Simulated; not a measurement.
# Ti: scans of the energy surface, part 2 of 2

This session takes Ti and sets out to get the zone-centre phonons and freeze in mode 4 at growing amplitude.

DFT PBEsol, scalar-relativistic, plane waves, PAW. Earlier steps stand in the parts before.

### Step 10. Changed: xc rpbe, occupations.width 0.2

Contents of input.yaml:

```yaml
crystal:
  lattice:
    - [2.9004352003, 0.0, 0.0]
    - [-1.4502176001, 2.5118505655, 0.0]
    - [0.0, 0.0, 4.5909904468]
  atoms:
    - { symbol: Ti, position: [0.3717880822, 0.6948174966, 0.25] }
    - { symbol: Ti, position: [0.6282119178, 0.3051825034, 0.75] }
basis:
  ecutwfc: 420
kpoints:
  mp_grid: { grid: [24, 24, 14] }
hamiltonian:
  xc: rpbe
scf:
  occupations: { method: gaussian, width: 0.2 }
output:
  forces: true
  eigenvalues: true
  stress: true
```

Started as:

```sh
> dft run input.yaml --threads 2 --pin off --max-ram 5120MiB --backend cpu --events-out ev --progress --plain --runs-dir out
```

Output, shortened:

```text
Warning: RAYON_NUM_THREADS=2 ignored (pool sized by the plan → 2); use --threads N
[...]
Pseudopotentials: kind: paw
Pseudopotential: Ti, paw, valence charge 12, recommended cutoff 420 eV (normal), Ti.paw
Functional definition: RPBE
[...]
Crystal: 2 atoms, lattice volume = 33.447 Å³
Basis set: ecut = 420 eV, 627 PW (Γ), exchange–correlation on 40×40×64 points (8 copies of the dense FFT grid, shifted against one another)
Bands: 16, of which v1, the nominal top of the filled ones, is band 12 counted from 1 (11 counted from 0)
Symmetry: 4 space group operations
Space group: P21/m (ITA 11), of the structure as read, at distance tolerance 3.2e-5 Å
k-points: 2320 of 8064
[...]
SCF iter   1: F=—  HF=-5008.014398 eV  |F-HF|=—  |Δ(HF+E_count)|=         —  Δρ=4.78e-3  dr2=3.46e-3  ethr=1.77e-3  ⟨swp⟩=3.1  Hψ=134475  notcnv=0
[...]
SCF iter   6: F=-5008.015136 eV  HF=-5008.015136 eV  |F-HF|=2.68e-10  |Δ(HF+E_count)|=   1.55e-8  Δρ=1.95e-6  dr2=6.74e-10  ethr=1.00e-10  ⟨swp⟩=1.3  Hψ=120429  notcnv=0
[...]
SCF converged after 6 iterations
Free energy (F): -5008.015136 eV
[...]
E sigma→0 (E₀):  -5007.991944 eV
Entropy (-TS):   -0.046384 eV (-23.192 meV/atom)
Fermi energy:    14.058591 eV
[...]
--- Forces (eV/Å), atoms counted from 1 ---
  atom   1  Ti    -0.17628043    -0.19213561     0.00000000
  atom   2  Ti     0.17628043     0.19213561     0.00000000
[...]
--- Stress (GPa, compression-positive) ---
        5.724358      -1.711865       0.000000
       -1.711865       9.639539       0.000000
        0.000000       0.000000       8.486240
  P = ⅓ Tr σ = 7.9500 GPa (79.500 kbar)
--- Band table (eV; the first three rows and the last of 2320) ---
  k-point 0: bands = ["-42.7811", "-42.6169", "-19.3653", "-18.6785", "-18.6147", "-18.5609", "-18.5428", "-18.5157", "7.8266", "11.3363", "14.7905", "14.8220", "14.9506", "15.0448", "15.4630", "15.4854"]
[...]
```

Run time: 11 s. Hardware: 2 threads of AMD EPYC 9R45 (Zen 5), shared host; peak memory 1.3 GiB.

| run | ending | energy change | pressure (GPa) | gap (eV) | force (eV/Å) | cycles | time |
| --- | --- | --- | --- | --- | --- | --- | --- |
| step 9 | converged | - | -0.2 | 0.00 | 0.24 | 6 | 16 s |
| variant | converged | not comparable | 8.0 | 0.00 | 0.26 | 6 | 11 s |

A change of functional puts the total energy on another scale; the pressure goes from -0.2 to 8.0 GPa. The smearing changed too. Cost: 11 s against 16 s.

### Step 11. x = 0.050 Å

Contents of input.yaml:

```yaml
crystal:
  lattice:
    - [2.9004352003, 0.0, 0.0]
    - [-1.4502176001, 2.5118505655, 0.0]
    - [0.0, 0.0, 4.5909904468]
  atoms:
    - { symbol: Ti, position: [0.3141059589, 0.6525912517, 0.25] }
    - { symbol: Ti, position: [0.6858940411, 0.3474087483, 0.75] }
basis:
  ecutwfc: 420
kpoints:
  mp_grid: { grid: [24, 24, 14] }
hamiltonian:
  xc: pbesol
scf:
  occupations: { method: gaussian, width: 0.15 }
output:
  forces: true
  stress: true
  eigenvalues: true
```

Started as:

```sh
> dft run input.yaml --threads 2 --pin off --max-ram 5120MiB --backend cpu --events-out ev --progress --plain --runs-dir out
```

Output, shortened:

```text
[...]
SCF converged after 6 iterations
Free energy (F): -4947.797355 eV
[...]
E sigma→0 (E₀):  -4947.785423 eV
Entropy (-TS):   -0.023864 eV (-11.932 meV/atom)
Fermi energy:    13.848459 eV
[...]
--- Forces (eV/Å), atoms counted from 1 ---
  atom   1  Ti     0.09901790     0.09481313     0.00000000
  atom   2  Ti    -0.09901790    -0.09481313     0.00000000
[...]
--- Stress (GPa, compression-positive) ---
        0.857163       0.982298       0.000000
        0.982298      -0.984030       0.000000
        0.000000       0.000000       0.043593
  P = ⅓ Tr σ = -0.0278 GPa (-0.278 kbar)
--- Band table (eV; the first three rows and the last of 2320) ---
  k-point 0: bands = ["-42.6585", "-42.4924", "-19.4187", "-18.7008", "-18.6682", "-18.5936", "-18.5811", "-18.5596", "7.5863", "11.0785", "14.6144", "14.7069", "14.7244", "14.7439", "15.1249", "15.2993"]
[...]
```

Run time: 12 s. Hardware: 2 threads of AMD EPYC 9R45 (Zen 5), shared host; peak memory 1.3 GiB.

### Step 12. The same system, input altered

Edit input.yaml of step 11 so:

```diff
@@ -15,6 +15,6 @@
 scf:
-  occupations: { method: gaussian, width: 0.15 }
+  max_iter: 80
 output:
   forces: true
+  eigenvalues: true
   stress: true
-  eigenvalues: true
```

Started as:

```sh
> dft run input.yaml --threads 2 --pin off --max-ram 5120MiB --backend cpu --events-out ev --progress --plain --runs-dir out
```

Output:

```text
Error: YAML parse error: `scf.occupations.method` is required: fixed only where the cell keeps a band gap throughout the run, explicit beside scf.occupations.values (under evaluate: without them), else a smearing such as fermi_dirac (scf.occupations.width is optional; its entry in the input reference gives the default)
```

Run time: 0.02 s. Hardware: 2 threads of AMD EPYC 9R45 (Zen 5), shared host; peak memory 0.028 GiB.

### Step 13. Diagnosis

The run ended at the input check. The line that matters: «`scf.occupations.method` is required: fixed only where the cell keeps a band gap throughout the run, explicit beside scf.occupations.values (under evaluate: without them) ...»

Look at the input: scf.occupations.method is missing; scf.occupations.width is missing. A required setting is missing, and the program won't guess it.

Fix: set scf.occupations.method to gaussian and scf.occupations.width to 0.15.

### Step 14. x = 0.200 Å

Edit input.yaml of step 11 so:

```diff
@@ -6,4 +6,4 @@
   atoms:
-    - { symbol: Ti, position: [0.3141059589, 0.6525912517, 0.25] }
-    - { symbol: Ti, position: [0.6858940411, 0.3474087483, 0.75] }
+    - { symbol: Ti, position: [0.2564238356, 0.6103650068, 0.25] }
+    - { symbol: Ti, position: [0.7435761644, 0.3896349932, 0.75] }
 basis:
```

Started as:

```sh
> dft run input.yaml --threads 2 --pin off --max-ram 5120MiB --backend cpu --events-out ev --progress --plain --runs-dir out
```

Output, shortened:

```text
[...]
SCF converged after 6 iterations
Free energy (F): -4947.711424 eV
[...]
E sigma→0 (E₀):  -4947.696925 eV
Entropy (-TS):   -0.028998 eV (-14.499 meV/atom)
Fermi energy:    13.729434 eV
[...]
--- Forces (eV/Å), atoms counted from 1 ---
  atom   1  Ti     0.30021841     0.26512617     0.00000000
  atom   2  Ti    -0.30021841    -0.26512617     0.00000000
[...]
--- Stress (GPa, compression-positive) ---
        0.993267       3.677918       0.000000
        3.677919      -4.555463       0.000000
        0.000000       0.000000       0.567005
  P = ⅓ Tr σ = -0.9984 GPa (-9.984 kbar)
--- Band table (eV; the first three rows and the last of 2320) ---
  k-point 0: bands = ["-42.6638", "-42.4729", "-19.4587", "-18.7254", "-18.6386", "-18.6349", "-18.5439", "-18.5103", "7.6023", "11.1561", "14.2368", "14.5895", "14.7733", "14.8872", "14.9720", "15.1596"]
[...]
```

It took 12 s on 2 threads of AMD EPYC 9R45 (Zen 5), shared host; peak memory 1.3 GiB.

### Step 15. Point x = -0.150 Å

Edit input.yaml of step 14 so:

```diff
@@ -6,4 +6,4 @@
   atoms:
-    - { symbol: Ti, position: [0.2564238356, 0.6103650068, 0.25] }
-    - { symbol: Ti, position: [0.7435761644, 0.3896349932, 0.75] }
+    - { symbol: Ti, position: [0.3910154566, 0.7088929116, 0.25] }
+    - { symbol: Ti, position: [0.6089845434, 0.2911070884, 0.75] }
 basis:
```

Started as:

```sh
> dft run input.yaml --threads 2 --pin off --max-ram 5120MiB --backend cpu --events-out ev --progress --plain --runs-dir out
```

Output, shortened:

```text
[...]
SCF converged after 6 iterations
Free energy (F): -4947.749951 eV
[...]
E sigma→0 (E₀):  -4947.734851 eV
Entropy (-TS):   -0.030200 eV (-15.100 meV/atom)
Fermi energy:    13.779708 eV
[...]
--- Forces (eV/Å), atoms counted from 1 ---
  atom   1  Ti    -0.22003412    -0.23660496     0.00000000
  atom   2  Ti     0.22003412     0.23660496     0.00000000
[...]
--- Stress (GPa, compression-positive) ---
       -3.144946      -1.819393       0.000000
       -1.819393       1.593262       0.000000
        0.000000       0.000000       0.484711
  P = ⅓ Tr σ = -0.3557 GPa (-3.557 kbar)
--- Band table (eV; the first three rows and the last of 2320) ---
  k-point 0: bands = ["-42.6474", "-42.4726", "-19.4153", "-18.7216", "-18.6260", "-18.6021", "-18.5472", "-18.5335", "7.5921", "11.0925", "14.3465", "14.5283", "14.7594", "14.8853", "15.0918", "15.2662"]
[...]
```

Run time: 13 s. Hardware: 2 threads of AMD EPYC 9R45 (Zen 5), shared host; peak memory 1.3 GiB.

### Step 16. Variant: ecutrho_ratio 9, hubbard.sites [{species: Ti, l: d, u_eff: 3.0}], hubbard.double_counting amf, accuracy low

Edit input.yaml of step 15 so:

```diff
@@ -10,2 +10,3 @@
   ecutwfc: 420
+  ecutrho_ratio: 9
 kpoints:
@@ -14,2 +15,3 @@
   xc: pbesol
+  hubbard: { sites: [{ species: Ti, l: d, u_eff: 3.0 }], double_counting: amf }
 scf:
@@ -18,3 +20,4 @@
   forces: true
+  eigenvalues: true
   stress: true
-  eigenvalues: true
+accuracy: low
```

Started as:

```sh
> dft run input.yaml --threads 2 --pin off --max-ram 5120MiB --backend cpu --events-out ev --progress --plain --runs-dir out
```

Output, shortened:

```text
Warning: RAYON_NUM_THREADS=2 ignored (pool sized by the plan → 2); use --threads N
Ti: projections on atomic orbitals take those of the free atom [Ne] 3s2 3p6 3d2 4s2, of charge +0.00 (hamiltonian.pseudopotentials.projection_atoms); the dataset's partial waves leave at most 4.1e-7 of an orbital's norm unspanned inside its sphere
[...]
[... 3 set-up lines as earlier in the session ...]
[...]
Crystal: 2 atoms, lattice volume = 33.447 Å³
Basis set: ecut = 420 eV, 627 PW (Γ), exchange–correlation on 60×60×96 points (8 copies of the dense FFT grid, shifted against one another)
Bands: 16, of which v1, the nominal top of the filled ones, is band 12 counted from 1 (11 counted from 0)
[... 2 set-up lines as earlier in the session ...]
k-points: 2320 of 8064
[...]
SCF converged after 8 iterations
Free energy (F): -4947.776700 eV
[...]
E sigma→0 (E₀):  -4947.762484 eV
Entropy (-TS):   -0.028432 eV (-14.216 meV/atom)
Fermi energy:    13.767457 eV
[...]
DFT+U double counting: amf (around mean field; hamiltonian.hubbard.double_counting)
--- Forces (eV/Å), atoms counted from 1 ---
  atom   1  Ti    -0.23913913    -0.26994533     0.00000000
  atom   2  Ti     0.23913913     0.26994533     0.00000000
[...]
--- Stress (GPa, compression-positive) ---
       -2.693116      -1.489758       0.000000
       -1.489756       1.407758       0.000000
        0.000000       0.000000       0.692853
  P = ⅓ Tr σ = -0.1975 GPa (-1.975 kbar)
--- Band table (eV; the first three rows and the last of 2320) ---
  k-point 0: bands = ["-42.6447", "-42.4742", "-19.3980", "-18.7290", "-18.6287", "-18.6047", "-18.5411", "-18.5292", "7.5919", "10.9388", "14.2369", "14.5276", "14.7627", "14.8299", "15.1776", "15.2216"]
[...]
Occupation matrices written to <dir>
```

Wall time 25 s (2 threads of AMD EPYC 9R45 (Zen 5), shared host); peak memory 2.1 GiB.

| run | ending | energy change | pressure (GPa) | gap (eV) | force (eV/Å) | cycles | time |
| --- | --- | --- | --- | --- | --- | --- | --- |
| step 15 | converged | 0 | -0.4 | 0.00 | 0.32 | 6 | 13 s |
| variant | converged | -13.4 meV/atom (Hubbard term changed: no physical gain or loss) | -0.2 | 0.00 | 0.36 | 8 | 25 s |

Changing the numerical grids, Hubbard U, double counting of the Hubbard term and accuracy level moves the energy by -13.4 meV/atom, and the largest force goes from 0.32 to 0.36 eV/Å. The U term adds an energy of its own, so the shift says nothing about which run is better. Cost: 8 SCF cycles against 6, 25 s against 13 s.

### Step 17. x = 0.100 Å

Edit input.yaml of step 15 so:

```diff
@@ -6,4 +6,4 @@
   atoms:
-    - { symbol: Ti, position: [0.3910154566, 0.7088929116, 0.25] }
-    - { symbol: Ti, position: [0.6089845434, 0.2911070884, 0.75] }
+    - { symbol: Ti, position: [0.2948785845, 0.6385158367, 0.25] }
+    - { symbol: Ti, position: [0.7051214155, 0.3614841633, 0.75] }
 basis:
```

Started as:

```sh
> dft run input.yaml --threads 2 --pin off --max-ram 5120MiB --backend cpu --events-out ev --progress --plain --runs-dir out
```

Output, shortened:

```text
Warning: RAYON_NUM_THREADS=2 ignored (pool sized by the plan → 2); use --threads N
[...]
[... 3 set-up lines as earlier in the session ...]
[...]
Crystal: 2 atoms, lattice volume = 33.447 Å³
Basis set: ecut = 420 eV, 627 PW (Γ), exchange–correlation on 40×40×64 points (8 copies of the dense FFT grid, shifted against one another)
Bands: 16, of which v1, the nominal top of the filled ones, is band 12 counted from 1 (11 counted from 0)
[... 2 set-up lines as earlier in the session ...]
k-points: 2320 of 8064
[...]
SCF iter   1: F=—  HF=-4947.782653 eV  |F-HF|=—  |Δ(HF+E_count)|=         —  Δρ=7.77e-3  dr2=1.53e-2  ethr=1.77e-3  ⟨swp⟩=3.3  Hψ=144710  notcnv=0
[...]
SCF iter   6: F=-4947.777388 eV  HF=-4947.777388 eV  |F-HF|=2.21e-10  |Δ(HF+E_count)|=   1.26e-8  Δρ=3.16e-6  dr2=2.03e-9  ethr=1.87e-10  ⟨swp⟩=2.1  Hψ=118693  notcnv=0
[...]
SCF converged after 6 iterations
Free energy (F): -4947.777388 eV
[...]
E sigma→0 (E₀):  -4947.764009 eV
Entropy (-TS):   -0.026759 eV (-13.380 meV/atom)
Fermi energy:    13.819353 eV
[...]
--- Forces (eV/Å), atoms counted from 1 ---
  atom   1  Ti     0.18761135     0.17507598     0.00000000
  atom   2  Ti    -0.18761135    -0.17507598     0.00000000
[...]
--- Stress (GPa, compression-positive) ---
        1.320524       1.999384       0.000000
        1.999384      -2.160753       0.000000
        0.000000       0.000000       0.200675
  P = ⅓ Tr σ = -0.2132 GPa (-2.132 kbar)
--- Band table (eV; the first three rows and the last of 2320) ---
  k-point 0: bands = ["-42.6565", "-42.4857", "-19.4219", "-18.7119", "-18.6515", "-18.5941", "-18.5734", "-18.5503", "7.5894", "11.0910", "14.5865", "14.5925", "14.7510", "14.7640", "15.0722", "15.2581"]
[...]
```

Wall time 12 s (2 threads of AMD EPYC 9R45 (Zen 5), shared host); peak memory 1.3 GiB.

### Step 18. x = -0.050 Å

Edit input.yaml of step 17 so:

```diff
@@ -6,4 +6,4 @@
   atoms:
-    - { symbol: Ti, position: [0.2948785845, 0.6385158367, 0.25] }
-    - { symbol: Ti, position: [0.7051214155, 0.3614841633, 0.75] }
+    - { symbol: Ti, position: [0.3525607078, 0.6807420816, 0.25] }
+    - { symbol: Ti, position: [0.6474392922, 0.3192579184, 0.75] }
 basis:
```

Started as:

```sh
> dft run input.yaml --threads 2 --pin off --max-ram 5120MiB --backend cpu --events-out ev --progress --plain --runs-dir out
```

Output, shortened:

```text
Warning: RAYON_NUM_THREADS=2 ignored (pool sized by the plan → 2); use --threads N
[...]
[... 3 set-up lines as earlier in the session ...]
[...]
Crystal: 2 atoms, lattice volume = 33.447 Å³
Basis set: ecut = 420 eV, 627 PW (Γ), exchange–correlation on 40×40×64 points (8 copies of the dense FFT grid, shifted against one another)
Bands: 16, of which v1, the nominal top of the filled ones, is band 12 counted from 1 (11 counted from 0)
[... 2 set-up lines as earlier in the session ...]
k-points: 2320 of 8064
[...]
SCF iter   1: F=—  HF=-4947.803571 eV  |F-HF|=—  |Δ(HF+E_count)|=         —  Δρ=8.22e-3  dr2=1.71e-2  ethr=1.77e-3  ⟨swp⟩=3.3  Hψ=144018  notcnv=0
[...]
SCF iter   6: F=-4947.797553 eV  HF=-4947.797553 eV  |F-HF|=2.40e-10  |Δ(HF+E_count)|=   2.96e-8  Δρ=1.38e-6  dr2=3.86e-10  ethr=2.49e-10  ⟨swp⟩=2.1  Hψ=127938  notcnv=0
[...]
SCF converged after 6 iterations
Free energy (F): -4947.797553 eV
[...]
E sigma→0 (E₀):  -4947.785637 eV
Entropy (-TS):   -0.023832 eV (-11.916 meV/atom)
Fermi energy:    13.848410 eV
[...]
--- Forces (eV/Å), atoms counted from 1 ---
  atom   1  Ti    -0.09083348    -0.09504079     0.00000000
  atom   2  Ti     0.09083348     0.09504079     0.00000000
[...]
--- Stress (GPa, compression-positive) ---
       -0.973622      -0.859282       0.000000
       -0.859282       0.867844       0.000000
        0.000000       0.000000       0.044625
  P = ⅓ Tr σ = -0.0204 GPa (-0.204 kbar)
--- Band table (eV; the first three rows and the last of 2320) ---
  k-point 0: bands = ["-42.6582", "-42.4923", "-19.4181", "-18.7013", "-18.6673", "-18.5938", "-18.5810", "-18.5590", "7.5862", "11.0776", "14.6071", "14.7115", "14.7143", "14.7437", "15.1723", "15.2684"]
[...]
```

Wall time 12 s (2 threads of AMD EPYC 9R45 (Zen 5), shared host); peak memory 1.3 GiB.

### Step 19. x = 0.175 Å

Edit input.yaml of step 18 so:

```diff
@@ -6,4 +6,4 @@
   atoms:
-    - { symbol: Ti, position: [0.3525607078, 0.6807420816, 0.25] }
-    - { symbol: Ti, position: [0.6474392922, 0.3192579184, 0.75] }
+    - { symbol: Ti, position: [0.2660375229, 0.6174027143, 0.25] }
+    - { symbol: Ti, position: [0.7339624771, 0.3825972857, 0.75] }
 basis:
@@ -20 +20,5 @@
   eigenvalues: true
+  write_density: true
+  write_potential: true
+  elf: true
+  volumetric_format: npy
```

Started as:

```sh
> dft run input.yaml --threads 2 --pin off --max-ram 5120MiB --backend cpu --events-out ev --progress --plain --runs-dir out
```

Output, shortened:

```text
[...]
SCF converged after 6 iterations
Free energy (F): -4947.730405 eV
[...]
E sigma→0 (E₀):  -4947.715665 eV
Entropy (-TS):   -0.029480 eV (-14.740 meV/atom)
Fermi energy:    13.750122 eV
[...]
--- Forces (eV/Å), atoms counted from 1 ---
  atom   1  Ti     0.26673522     0.24431713     0.00000000
  atom   2  Ti    -0.26673522    -0.24431713     0.00000000
[...]
--- Stress (GPa, compression-positive) ---
        1.181298       3.361193       0.000000
        3.361193      -4.042734       0.000000
        0.000000       0.000000       0.592418
  P = ⅓ Tr σ = -0.7563 GPa (-7.563 kbar)
--- Band table (eV; the first three rows and the last of 2320) ---
  k-point 0: bands = ["-42.6599", "-42.4754", "-19.4438", "-18.7228", "-18.6375", "-18.6258", "-18.5432", "-18.5273", "7.5982", "11.1337", "14.3294", "14.5856", "14.7676", "14.8550", "14.9968", "15.1646"]
[...]
```

Run time: 16 s. Hardware: 2 threads of AMD EPYC 9R45 (Zen 5), shared host; peak memory 1.3 GiB.

Density in a lattice plane of the grid's cell (edges 2.90 and 4.59 Å, at 0.383 of the third edge), which holds Ti.

Ten even steps from ' ' (0.19 e/Å³) to '@' (9.92 e/Å³):
```
                                
                    ....::....  
                  ::==++++==--..
                ..==**%%%%%%++::
..              ::++%%@@@@@@**--
                ..==**%%@@%%++::
                  ::==++++==--..
                    ....::....  
                                
                                
                                
                                
  ......                        
..::::::::..                    
..::----::..                    
..::::::::..                    
  ......                        
                                
                                
                                
```
Columns run along the first of these edges and rows up along the second, over one cell in 16 and 20 even steps from the bottom left corner. Atoms in the plane (fractional): Ti at (0.73, 0.75).

ELF in the same plane.

Ten even steps from ' ' (0.05) to '@' (0.63):
```
..::==++**++==::....::------....
....==****++::..::==**%%%%##++--
--..::==++--..::++%%@@%%%%@@@@##
++::::----::..--##@@##==--++%%@@
**::..----::::==%%@@++..  ::##@@
++::..----::..==##@@##==::++%%@@
--..::==++--..::++%%@@@@@@@@@@##
....==****==::..::==##%%%%%%**--
..::==++**++==::..::----==--::..
..::::----====----------::::::..
............::--++******++==::..
..::----::....::++##@@@@##++::..
==**##**++--::::==##@@@@##--::::
**%%@@@@%%**--::--**%%%%**--::--
##@@@@@@@@##==::--**%%%%++--::==
**%%@@@@%%**--::--**%%%%**--::--
==******++--::::==##@@@@##==::::
..::----::....::++##@@@@##++::..
............::--++******++==--..
::::::----======----::::::::....
```
Columns run along the first of these edges and rows up along the second, over one cell in 16 and 20 even steps from the bottom left corner. Atoms in the plane (fractional): Ti at (0.73, 0.75).

Both are smooth fields of the valence electrons: close to the nuclei they are not physical.

Maxima of ELF outside the ion cores: 0.74 between the atoms, 1.9 Å from Ti.

### Step 20. Results of the scan

Collected from the runs (energy zero: the undisturbed cell):

| x (Å) | ΔE (meV/cell) | force along the mode (eV/Å) | pressure (GPa) |
| --- | --- | --- | --- |
| -0.200 | 88.8 | 0.720 | -0.6 |
| -0.150 | 54.3 | 0.646 | -0.4 |
| -0.100 | 25.6 | 0.487 | -0.2 |
| -0.050 | 6.7 | 0.263 | 0.0 |
| 0.000 | 0.0 | 0.000 | 0.0 |
| 0.050 | 6.9 | -0.274 | 0.0 |
| 0.100 | 26.8 | -0.513 | -0.2 |
| 0.150 | 56.5 | -0.661 | -0.5 |
| 0.175 | 73.8 | -0.723 | -0.8 |
| 0.200 | 92.8 | -0.799 | -1.0 |

### Step 21. Summary of results

What follows sums up all 2 parts.

| quantity | value |
| --- | --- |
| modes | 6 from 0 to 196 cm⁻¹ |
| harmonic wavenumber of the mode (frozen normal mode) | 125 cm⁻¹ |
| the same from the force at an amplitude of 0.050 Å (frozen normal mode) | 123 cm⁻¹ |
| step 3, run with mp_grid.grid [8, 8, 5], dispersion d3bjatm (against step 2) | -564.4 meV/atom; the pressure goes from 0.0 to -4.8 GPa |
| step 8, run with symmetry.detect false, mp_grid.grid [19, 19, 11], mp_grid.shift [0.5, 0.5, 0.5] (against step 7) | 0.0 meV/atom |
| step 10, run with xc rpbe, occupations.width 0.2 (against step 9) | converged; the pressure goes from -0.2 to 8.0 GPa |
| step 12, run with method left out, width left out (against step 11) | refused |
| step 16, run with ecutrho_ratio 9, hubbard.sites [{species: Ti, l: d, u_eff: 3.0}], hubbard.double_counting amf, accuracy low (against step 15) | -13.4 meV/atom; the largest force goes from 0.32 to 0.36 eV/Å |

In words: Normal modes: no mode of this cell is imaginary beyond 10 cm⁻¹; other wave vectors were not probed. Frozen normal mode: the force at the smallest amplitude gives 123 cm⁻¹ against 125 cm⁻¹ from the phonon run, so the curve is close to a parabola there. No sampled point lies below the undisturbed cell.
